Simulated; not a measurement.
# MnCu3: a test of stability by relaxation

Aim: for MnCu3, relax the cell and disturb the structure and relax it again.

Computed with an electronic-structure code (DFT r2SCAN, scalar-relativistic, plane waves, PAW, unless a step's input says otherwise).

**1. The starting structure**

It takes space group P6_3/mmc (No. 194, hexagonal). The conventional cell has a = 5.196 Å, b = 5.196 Å, c = 4.240 Å, α = 90.00°, β = 90.00°, γ = 120.00°. Mn (site symmetry -6m2) is surrounded by 12 Cu at 2.60 Å. Cu (site symmetry mm2) is surrounded by 8 Cu at 2.59 to 2.61 Å and 4 Mn at 2.60 Å.

Coordinates:

```cif
data_structure
_symmetry_space_group_name_H-M 'P 1'
_symmetry_Int_Tables_number 1
_cell_length_a 5.1960
_cell_length_b 5.1960
_cell_length_c 4.2400
_cell_angle_alpha 90.000
_cell_angle_beta 90.000
_cell_angle_gamma 120.000
_cell_volume 99.13
loop_
_atom_site_label
_atom_site_type_symbol
_atom_site_fract_x
_atom_site_fract_y
_atom_site_fract_z
_atom_site_occupancy
Mn1 Mn 0.33333 0.66667 0.75000 1
Mn2 Mn 0.66667 0.33333 0.25000 1
Cu1 Cu 0.66815 0.83407 0.25000 1
Cu2 Cu 0.16593 0.33185 0.25000 1
Cu3 Cu 0.33185 0.16593 0.75000 1
Cu4 Cu 0.83407 0.16593 0.75000 1
Cu5 Cu 0.83407 0.66815 0.75000 1
Cu6 Cu 0.16593 0.83407 0.25000 1
```

The structure comes from the Materials Project (structure only).

**2. Probe: one point at the start**

The input, input.yaml:

```yaml
crystal:
  lattice:
    - [5.1959501313, 0.0, 0.0]
    - [-2.5979750656, 4.4998248105, 0.0]
    - [0.0, 0.0, 4.23996]
  atoms:
    - { symbol: Mn, position: [0.33333333, 0.66666667, 0.75], spin: 4.0 }
    - { symbol: Mn, position: [0.66666667, 0.33333333, 0.25], spin: 4.0 }
    - { symbol: Cu, position: [0.668147, 0.8340735, 0.25] }
    - { symbol: Cu, position: [0.1659265, 0.331853, 0.25] }
    - { symbol: Cu, position: [0.331853, 0.1659265, 0.75] }
    - { symbol: Cu, position: [0.8340735, 0.1659265, 0.75] }
    - { symbol: Cu, position: [0.8340735, 0.668147, 0.75] }
    - { symbol: Cu, position: [0.1659265, 0.8340735, 0.25] }
basis:
  ecutwfc: 500
kpoints:
  mp_grid: { grid: [6, 6, 4] }
hamiltonian:
  xc: r2scan
scf:
  occupations: { method: gaussian, width: 0.1 }
  lower_state_search: "off"
output:
  forces: true
  stress: true
  eigenvalues: true
  populations: true
magnetization:
  spin_polarized: true
```

Command:

```
$ dft run input.yaml --threads 2 --pin off --max-ram 5120MiB --backend cpu --events-out ev --progress --plain --runs-dir out
```

The log of the run:

```text
Warning: RAYON_NUM_THREADS=2 ignored (pool sized by the plan → 2); use --threads N
Engine: dft, x86_64-unknown-linux-gnu
Pseudopotentials: kind: paw
Pseudopotential: Mn, paw, valence charge 15, recommended cutoff 500 eV (meta_gga), Mn.paw
Pseudopotential: Cu, paw, valence charge 19, recommended cutoff 500 eV (meta_gga), Cu.paw
Functional definition: r2SCAN
  parameter k0 = 0.174
  parameter k1 = 0.065
  parameter a1 = 4.9479
  exchange = r2scan_x(k0 = k0, k1 = k1, a1 = a1)
  correlation = r2scan_c
Crystal: 8 atoms, lattice volume = 99.134 Å³
Basis set: ecut = 500 eV, 2547 PW (Γ), exchange–correlation on 160×160×128 points (64 copies of the dense FFT grid, shifted against one another)
Bands: 92, of which v1, the nominal top of the filled ones, is band 72 counted from 1 (71 counted from 0)
Symmetry: 24 space group operations
Space group: P63/mmc (ITA 194), of the structure as read, at distance tolerance 4.6e-5 Å
Magnetic group: BNS 194.263 (UNI 1493), of the structure as read, at distance tolerance 4.6e-5 Å
k-points: 21 of 144
Non-local potential: Mn, projectors of the file, l = 0: 3, l = 1: 2, l = 2: 3, l = 3: 1
Non-local potential: Cu, projectors of the file, l = 0: 3, l = 1: 2, l = 2: 3, l = 3: 1
PAW form: soft (Blöchl's): semilocal exchange-correlation on the pseudo side does not see the compensation charge
PAW frozen core: Mn, regenerated for the run's functional (the file was generated under x = pbe(κ = 0.804, μ = 0.2195149727645171), c = pbe(β = 0.06672455060314922))
PAW frozen core: Cu, regenerated for the run's functional (the file was generated under x = pbe(κ = 0.804, μ = 0.2195149727645171), c = pbe(β = 0.06672455060314922))
PAW one-centre angular grid: Mn, 590 points (default); XC on 160 Gauss nodes
PAW one-centre angular grid: Cu, 590 points (default); XC on 160 Gauss nodes
Initial density: superposition of atomic densities (chi_scale 0.1, normalization cell)
Starting moments: Σ|m| = 8 μB on 2 of 8 sites
Initial wavefunctions: pseudopotential atomic-orbital guess
Functional: x = r2scan, c = r2scan; τ floored in thin density (d = 2e-4 eV/Å³)
SCF iter   1: F=-47509.099292 eV  HF=-47603.692285 eV  |F-HF|=9.46e1  |Δ(HF+E_count)|=         —  Δρ=2.25e-1 (↑1.27e-1 ↓2.25e-1)  dr2=1.05e2  dr2_τ=2.01e-1  dr2_m=2.34e0  M=7.519 μB ∫|m|=7.935 μB  β_m=0.30  ethr=3.10e-3  ⟨swp⟩=4.2  Hψ=11499  notcnv=0  defer=36
preconditioner: auto → Kerker (q_TF=auto, 2.903 Å⁻¹)  [metal: Δε(μ)=0.008 eV  Ē_g=8.852 eV  σ=0.100 eV  W_gap=0.04  n_scr=44 (ndim 8)  ℏωp=33.4 eV  f_vac=0.000  D(μ)=8.62/eV (n_scr^D=94)]
spin=Collinear: Kerker preconditioning applied to the charge; magnetization (m = ρ↑ − ρ↓) channel mixes plain (no charge-response kernel on spin).
SCF iter   2: F=-47585.285028 eV  HF=-47597.564175 eV  |F-HF|=1.23e1  |Δ(HF+E_count)|=    6.13e0  Δρ=5.67e-2 (↑5.56e-2 ↓5.67e-2)  dr2=7.34e0  dr2_τ=1.05e-1  dr2_m=3.82e-2  M=8.100 μB ∫|m|=8.624 μB  β_m=0.30  ethr=3.10e-3  ⟨swp⟩=3.0  Hψ=8420  notcnv=0  defer=451  κ⁻¹=1.0e0(r=1)
SCF iter   3: F=-47594.678210 eV  HF=-47595.733627 eV  |F-HF|=1.06e0  |Δ(HF+E_count)|=    1.83e0  Δρ=3.23e-2 (↑1.57e-2 ↓3.23e-2)  dr2=1.89e0  dr2_τ=1.44e-2  dr2_m=1.24e-1  M=8.360 μB ∫|m|=8.944 μB  β_m=0.30  ethr=3.10e-3  ⟨swp⟩=2.4  Hψ=6625  notcnv=0  defer=455  κ⁻¹=4.7e-4(r=2)
SCF iter   4: F=-47594.484123 eV  HF=-47595.336499 eV  |F-HF|=8.52e-1  |Δ(HF+E_count)|=   3.97e-1  Δρ=2.62e-2 (↑2.62e-2 ↓1.60e-2)  dr2=9.74e-1  dr2_τ=3.90e-3  dr2_m=2.13e-1  M=8.526 μB ∫|m|=9.104 μB  β_m=0.30  ethr=1.31e-3  ⟨swp⟩=2.6  Hψ=7091  notcnv=0  defer=459  κ⁻¹=4.2e-4(r=3)
SCF iter   5: F=-47595.273919 eV  HF=-47595.324664 eV  |F-HF|=5.07e-2  |Δ(HF+E_count)|=   1.18e-2  Δρ=1.97e-2 (↑1.97e-2 ↓7.69e-3)  dr2=1.80e-1  dr2_τ=2.64e-3  dr2_m=1.42e-1  M=8.536 μB ∫|m|=9.170 μB  β_m=1.20  ethr=6.76e-4  ⟨swp⟩=2.0  Hψ=4000  notcnv=0  defer=459
Mixer restart at iter 5: flushing history
spin-set hold released at iteration 5 (the charge has settled, or the pull on large starting moments outlasts its swing): the magnetisation degrees of freedom join the quasi-Newton model from the next iteration; the mixer history was flushed
SCF iter   6: F=-47595.461965 eV  HF=-47595.342131 eV  |F-HF|=1.20e-1  |Δ(HF+E_count)|=   1.75e-2  Δρ=9.35e-3 (↑7.28e-3 ↓9.35e-3)  dr2=9.57e-2  dr2_τ=7.46e-4  dr2_m=5.41e-3  M=8.499 μB ∫|m|=9.279 μB  β_m=1.20  ethr=1.25e-4  ⟨swp⟩=2.0  Hψ=7003  notcnv=0  defer=455  κ⁻¹=1.0e0(r=1)
SCF iter   7: F=-47595.485166 eV  HF=-47595.413353 eV  |F-HF|=7.18e-2  |Δ(HF+E_count)|=   7.12e-2  Δρ=5.97e-3 (↑5.96e-3 ↓5.97e-3)  dr2=5.36e-2  dr2_τ=2.80e-4  dr2_m=6.19e-5  M=8.515 μB ∫|m|=9.316 μB  β_m=1.20  ethr=6.65e-5  ⟨swp⟩=1.7  Hψ=4234  notcnv=0  defer=455  κ⁻¹=9.9e-3(r=2)
SCF iter   8: F=-47595.495374 eV  HF=-47595.486307 eV  |F-HF|=9.07e-3  |Δ(HF+E_count)|=   7.30e-2  Δρ=4.06e-3 (↑3.13e-3 ↓4.06e-3)  dr2=2.43e-2  dr2_τ=1.05e-4  dr2_m=2.93e-4  M=8.547 μB ∫|m|=9.371 μB  β_m=1.20  ethr=3.72e-5  ⟨swp⟩=2.0  Hψ=6163  notcnv=0  defer=455  κ⁻¹=6.1e-3(r=3)
SCF iter   9: F=-47595.497945 eV  HF=-47595.496842 eV  |F-HF|=1.10e-3  |Δ(HF+E_count)|=   1.05e-2  Δρ=1.15e-3 (↑9.93e-4 ↓1.15e-3)  dr2=3.16e-3  dr2_τ=3.92e-5  dr2_m=6.76e-5  M=8.586 μB ∫|m|=9.418 μB  β_m=1.20  ethr=1.69e-5  ⟨swp⟩=2.0  Hψ=6912  notcnv=0  defer=455  κ⁻¹=1.3e-3(r=4)
SCF iter  10: F=-47595.500630 eV  HF=-47595.498463 eV  |F-HF|=2.17e-3  |Δ(HF+E_count)|=   1.62e-3  Δρ=7.28e-4 (↑6.66e-4 ↓7.28e-4)  dr2=8.28e-4  dr2_τ=1.82e-5  dr2_m=7.82e-6  M=8.585 μB ∫|m|=9.416 μB  β_m=1.20  ethr=2.19e-6  ⟨swp⟩=2.0  Hψ=5185  notcnv=0  defer=455  κ⁻¹=9.0e-4(r=5)
SCF iter  11: F=-47595.501912 eV  HF=-47595.501530 eV  |F-HF|=3.82e-4  |Δ(HF+E_count)|=   3.07e-3  Δρ=4.08e-4 (↑3.40e-4 ↓4.08e-4)  dr2=2.84e-4  dr2_τ=2.27e-6  dr2_m=4.13e-6  M=8.581 μB ∫|m|=9.412 μB  β_m=1.20  ethr=5.75e-7  ⟨swp⟩=2.0  Hψ=6655  notcnv=0  defer=455  κ⁻¹=3.0e-5(r=6)
SCF iter  12: F=-47595.501977 eV  HF=-47595.501753 eV  |F-HF|=2.24e-4  |Δ(HF+E_count)|=   2.23e-4  Δρ=2.33e-4 (↑2.33e-4 ↓2.24e-4)  dr2=1.12e-4  dr2_τ=1.13e-6  dr2_m=5.31e-7  M=8.581 μB ∫|m|=9.414 μB  β_m=1.20  ethr=1.97e-7  ⟨swp⟩=1.1  Hψ=3625  notcnv=0  defer=455  κ⁻¹=1.8e-5(r=7)
SCF iter  13: F=-47595.502038 eV  HF=-47595.502024 eV  |F-HF|=1.34e-5  |Δ(HF+E_count)|=   2.71e-4  Δρ=5.22e-5 (↑5.20e-5 ↓5.22e-5)  dr2=9.71e-6  dr2_τ=8.66e-8  dr2_m=6.27e-8  M=8.585 μB ∫|m|=9.419 μB  β_m=1.20  ethr=7.81e-8  ⟨swp⟩=2.0  Hψ=6477  notcnv=0  defer=455  κ⁻¹=1.1e-6(r=8)
SCF iter  14: F=-47595.502039 eV  HF=-47595.502029 eV  |F-HF|=9.92e-6  |Δ(HF+E_count)|=   4.57e-6  Δρ=3.11e-5 (↑3.11e-5 ↓2.55e-5)  dr2=1.66e-6  dr2_τ=2.00e-8  dr2_m=3.89e-8  M=8.585 μB ∫|m|=9.419 μB  β_m=1.20  ethr=6.75e-9  ⟨swp⟩=2.0  Hψ=6184  notcnv=0  defer=455  κ⁻¹=1.1e-5(r=8)
SCF iter  15: F=-47595.502040 eV  HF=-47595.502035 eV  |F-HF|=5.08e-6  |Δ(HF+E_count)|=   5.89e-6  Δρ=4.24e-5 (↑2.87e-5 ↓4.24e-5)  dr2=2.41e-6  dr2_τ=8.59e-9  dr2_m=1.13e-7  M=8.584 μB ∫|m|=9.419 μB  β_m=1.20  ethr=1.16e-9  ⟨swp⟩=2.0  Hψ=6432  notcnv=0  defer=455  κ⁻¹=4.4e-6(r=8)
SCF iter  16: F=-47595.502041 eV  HF=-47595.502041 eV  |F-HF|=7.16e-8  |Δ(HF+E_count)|=   6.29e-6  Δρ=6.10e-6 (↑6.10e-6 ↓5.03e-6)  dr2=9.11e-8  dr2_τ=9.72e-10  dr2_m=4.07e-9  M=8.584 μB ∫|m|=9.417 μB  β_m=1.20  ethr=6.94e-11  ⟨swp⟩=8.6  Hψ=20161  notcnv=0  κ⁻¹=1.7e-6(r=8)
SCF iter  17: F=-47595.502041 eV  HF=-47595.502041 eV  |F-HF|=3.84e-7  |Δ(HF+E_count)|=   3.55e-7  Δρ=5.13e-6 (↑5.13e-6 ↓4.60e-6)  dr2=4.52e-8  dr2_τ=3.68e-10  dr2_m=6.57e-9  M=8.584 μB ∫|m|=9.417 μB  β_m=1.20  ethr=6.33e-11  ⟨swp⟩=4.0  Hψ=11470  notcnv=0  κ⁻¹=3.7e-6(r=8)
SCF iter  18: F=-47595.502041 eV  HF=-47595.502041 eV  |F-HF|=1.91e-7  |Δ(HF+E_count)|=   2.34e-7  Δρ=3.60e-6 (↑3.60e-6 ↓2.18e-6)  dr2=1.75e-8  dr2_τ=2.10e-10  dr2_m=1.67e-9  M=8.584 μB ∫|m|=9.417 μB  β_m=1.20  ethr=3.14e-11  ⟨swp⟩=4.1  Hψ=10453  notcnv=0  κ⁻¹=1.8e-6(r=8)
SCF iter  19: F=-47595.502041 eV  HF=-47595.502041 eV  |F-HF|=5.13e-9  |Δ(HF+E_count)|=   2.20e-7  Δρ=7.95e-7 (↑7.95e-7 ↓6.91e-7)  dr2=7.70e-10  dr2_τ=1.89e-11  dr2_m=7.61e-11  M=8.584 μB ∫|m|=9.417 μB  ethr=1.22e-11  ⟨swp⟩=4.5  Hψ=11530  notcnv=0
SCF 1 converged in 19 iterations: F = -47595.502041 eV  dr2 = 7.70e-10
this state was not tested for a lower state beside it, because the mixer in use, unlike msr1, does not test its closes by its own steps (another_mixer; see scf.mixing.algorithm and scf.lower_state_search)
SCF converged after 19 iterations
Magnetization: 8.5839 μB (76.2919 up, 67.7081 down)
Absolute magnetization: 9.4333 μB (∫|ρ↑−ρ↓|, with the PAW one-centre terms)
Spin contamination: 0.5344 ħ² per cell (⟨S²⟩ above its minimum at these occupations)
Per-site moments (μB) at R_I (Å): [(3.9464976446819153, 1.0716682372223199), (3.9464976446819153, 1.0716682372223196), (0.09273182176200956, 1.06690545158283), (0.0927318217620076, 1.06690545158283), (0.09273182176200963, 1.06690545158283), (0.09273182176200953, 1.06690545158283), (0.09273182176200698, 1.06690545158283), (0.09273182176200982, 1.06690545158283)]
Free energy (F): -47595.502041 eV
Harris-Foulkes:  -47595.502041 eV  (|F-HF|=5.13e-9)
Internal energy: -47595.483525 eV  (E = F + TS)
E sigma→0 (E₀):  -47595.492783 eV
Entropy (-TS):   -0.018517 eV (-2.315 meV/atom)
Fermi energy:    16.384534 eV
--- Per-component energies (eV) ---
  E_band       = -2844.763287
  E_kinetic    = 2397.842440
  E_local      = -28563.534829  (includes V_loc(G=0)·N_el)
  E_nonlocal   = 2859.933018
  E_hartree    = 12511.458033
  E_xc         = -720.357521
  E_vxc        = -1069.295573  (∫ρ·V_xc dr)
  E_paw        = -12687.473944  (= ΣΔE_a)
  E_vpaw       = -3569.194999  (= ΣTr[D̂ρ^β])
  E_aug_tail   = 0.000755  (compensation charges beyond the density's cutoff)
  E_vtau       = 76.570963  (kinetic-family band-sum trace: ∫τ·v_τ [+ j·A + Jᵃ·Aᵃ] dr)
  E_ewald      = -23390.978742
  E_core_change = -2.372734  (= ΣΔE_core)
  E_smearing   = -0.018517  (= −TS)
  E_closure    = -0.000000  (closes the sum)
  Σ components = -47595.502041   (vs F -47595.502041, Δ=0.00e0)
--- Forces (eV/Å), atoms counted from 1 ---
  atom   1  Mn    -0.00000000     0.00000000     0.00000000
  atom   2  Mn     0.00000000    -0.00000000     0.00000000
  atom   3  Cu     0.19080661     0.11016225     0.00000000
  atom   4  Cu    -0.00000000    -0.22032449     0.00000000
  atom   5  Cu    -0.19080661    -0.11016225     0.00000000
  atom   6  Cu     0.19080661    -0.11016225     0.00000000
  atom   7  Cu     0.00000000     0.22032449     0.00000000
  atom   8  Cu    -0.19080661     0.11016225     0.00000000
  max |Σ_I F_I| component: 1.11e-16 eV/Å
--- Stress (GPa, compression-positive) ---
       -0.595535      -0.000000       0.000000
       -0.000000      -0.595535       0.000000
        0.000000       0.000000      -0.407714
  P = ⅓ Tr σ = -0.5329 GPa (-5.329 kbar)
--- Band table (eV; the first three rows and the last of 42) ---
  k-point 0 ↑: bands = ["-100.4029", "-100.3956", "-100.3956", "-100.3955", "-100.3919", "-100.3919", "-68.7132", "-68.7126", "-56.2556", "-56.2556", "-56.2475", "-56.2475", "-56.2363", "-56.2319", "-56.2301", "-56.2171", "-56.2149", "-56.2100", "-56.2100", "-56.1797", "-56.1797", "-56.1702", "-56.1673", "-56.1673", "-56.1646", "-56.1646", "-36.2174", "-36.2174", "-36.2138", "-36.2138", "-36.1287", "-36.1250", "6.7746", "10.7466", "10.9644", "10.9644", "11.1737", "11.1737", "11.3919", "11.3958", "11.3990", "11.3990", "11.7954", "12.8319", "12.8319", "12.9263", "12.9372", "12.9777", "12.9777", "13.0305", "13.0305", "13.0346", "13.0346", "13.0589", "13.1117", "13.1993", "13.1993", "13.2691", "13.2691", "13.2923", "13.5128", "13.5128", "14.2639", "14.3091", "14.3295", "14.3295", "14.3545", "14.4712", "14.4712", "14.5593", "14.5593", "14.5813", "14.5813", "15.2149", "16.1455", "16.1455", "16.4476", "17.7902", "17.7902", "18.2380", "20.2852", "24.0042", "24.0042", "24.3643", "24.3643", "24.5060", "25.0442", "27.0588", "27.0876", "27.0876", "27.1248", "27.1248"]
  k-point 1 ↑: bands = ["-100.4018", "-100.3966", "-100.3951", "-100.3951", "-100.3925", "-100.3925", "-68.7131", "-68.7127", "-56.2578", "-56.2578", "-56.2513", "-56.2513", "-56.2332", "-56.2297", "-56.2297", "-56.2181", "-56.2121", "-56.2021", "-56.2021", "-56.1814", "-56.1814", "-56.1777", "-56.1670", "-56.1670", "-56.1650", "-56.1650", "-36.2168", "-36.2168", "-36.2142", "-36.2142", "-36.1285", "-36.1259", "7.3485", "10.4321", "10.7437", "10.7437", "11.1580", "11.1580", "11.2150", "11.5205", "11.9016", "11.9016", "12.0649", "12.0649", "12.1173", "12.2111", "12.8482", "12.9166", "12.9166", "13.0914", "13.0914", "13.1000", "13.1140", "13.1140", "13.3518", "13.3518", "13.3976", "13.5403", "13.7273", "13.7273", "14.0587", "14.1718", "14.1718", "14.2538", "14.2538", "14.2931", "14.3380", "14.3391", "14.3391", "14.3439", "14.5141", "14.5141", "14.5866", "14.5866", "16.0033", "16.0033", "16.1886", "17.5912", "17.5912", "17.8983", "22.1789", "22.1789", "22.3870", "22.3870", "22.6892", "22.8056", "23.5226", "29.6776", "29.8911", "29.8911", "30.2142", "30.2142"]
  k-point 2 ↑: bands = ["-100.3992", "-100.3992", "-100.3938", "-100.3938", "-100.3938", "-100.3938", "-68.7129", "-68.7129", "-56.2573", "-56.2573", "-56.2573", "-56.2573", "-56.2290", "-56.2290", "-56.2256", "-56.2256", "-56.1956", "-56.1956", "-56.1891", "-56.1891", "-56.1891", "-56.1891", "-56.1660", "-56.1660", "-56.1660", "-56.1660", "-36.2155", "-36.2155", "-36.2155", "-36.2155", "-36.1275", "-36.1275", "8.9048", "8.9048", "10.8514", "10.8514", "10.8514", "10.8514", "11.3359", "11.3359", "12.0174", "12.0174", "12.0174", "12.0174", "12.1064", "12.1064", "12.7238", "12.7238", "12.9415", "12.9415", "12.9415", "12.9415", "13.5514", "13.5514", "13.6311", "13.6311", "13.6311", "13.6311", "14.0521", "14.0521", "14.0521", "14.0521", "14.1262", "14.1262", "14.1262", "14.1262", "14.3039", "14.3039", "14.3182", "14.3182", "14.5517", "14.5517", "14.5517", "14.5517", "16.7242", "16.7242", "16.7242", "16.7242", "16.7493", "16.7493", "21.2014", "21.2014", "21.2014", "21.2014", "21.7620", "21.7620", "28.9323", "28.9323", "31.8346", "31.8346", "32.7245", "32.7245"]
  k-point 20 ↓: bands = ["-100.1744", "-100.1744", "-100.1741", "-100.1741", "-100.1715", "-100.1715", "-63.1421", "-63.1421", "-56.0262", "-56.0262", "-56.0201", "-56.0201", "-56.0087", "-56.0087", "-55.9976", "-55.9976", "-55.9826", "-55.9826", "-55.9801", "-55.9801", "-55.9745", "-55.9745", "-55.9742", "-55.9742", "-55.9574", "-55.9574", "-30.6417", "-30.6417", "-30.6405", "-30.6405", "-30.6290", "-30.6290", "10.7903", "10.7903", "10.9015", "10.9015", "11.3779", "11.3779", "12.4617", "12.4617", "12.4727", "12.4727", "12.6204", "12.6204", "12.7586", "12.7586", "12.9221", "12.9221", "13.0396", "13.0396", "13.1923", "13.1923", "13.3321", "13.3321", "13.5093", "13.5093", "13.7208", "13.7208", "13.9734", "13.9734", "14.1892", "14.1892", "14.2617", "14.2617", "14.4140", "14.4140", "14.8699", "14.8699", "17.3223", "17.3223", "17.4488", "17.4488", "18.3282", "18.3282", "18.6509", "18.6509", "18.8304", "18.8304", "21.4581", "21.4581", "22.9712", "22.9712", "24.1407", "24.1407", "28.9646", "28.9646", "29.2932", "29.2932", "29.5191", "29.5191", "30.4203", "30.4203"]
--- Löwdin populations: 8 sites ---
  site symbol       q [e]    m [muB]
     0     Mn     14.5534     4.2244
     1     Mn     14.5534     4.2244
     2     Cu     18.8802     0.0597
     3     Cu     18.8802     0.0597
     4     Cu     18.8802     0.0597
     5     Cu     18.8802     0.0597
     6     Cu     18.8802     0.0597
     7     Cu     18.8802     0.0597
  spilling = 0.011194 (of n_electrons = 144.000000)
```

Wall time 19 s (2 threads of AMD EPYC 9R45 (Zen 5), shared host); peak memory 0.92 GiB.

Per atom:

```csv
atom,moment in the atom's sphere (μB),Löwdin electrons
Mn1,3.95,14.55
Mn2,3.95,14.55
Cu3,0.09,18.88
Cu4,0.09,18.88
Cu5,0.09,18.88
Cu6,0.09,18.88
Cu7,0.09,18.88
Cu8,0.09,18.88
```

The Löwdin counts miss 1.61 of the 144 electrons, which the atomic orbitals do not span, so they are no charges.

The probe gives pressure -0.5 GPa, largest force 0.22 eV/Å, gap on this mesh none (metal). By this gap the next run takes a mesh of 12×12×8.

(Continued in part 2 of 4.)
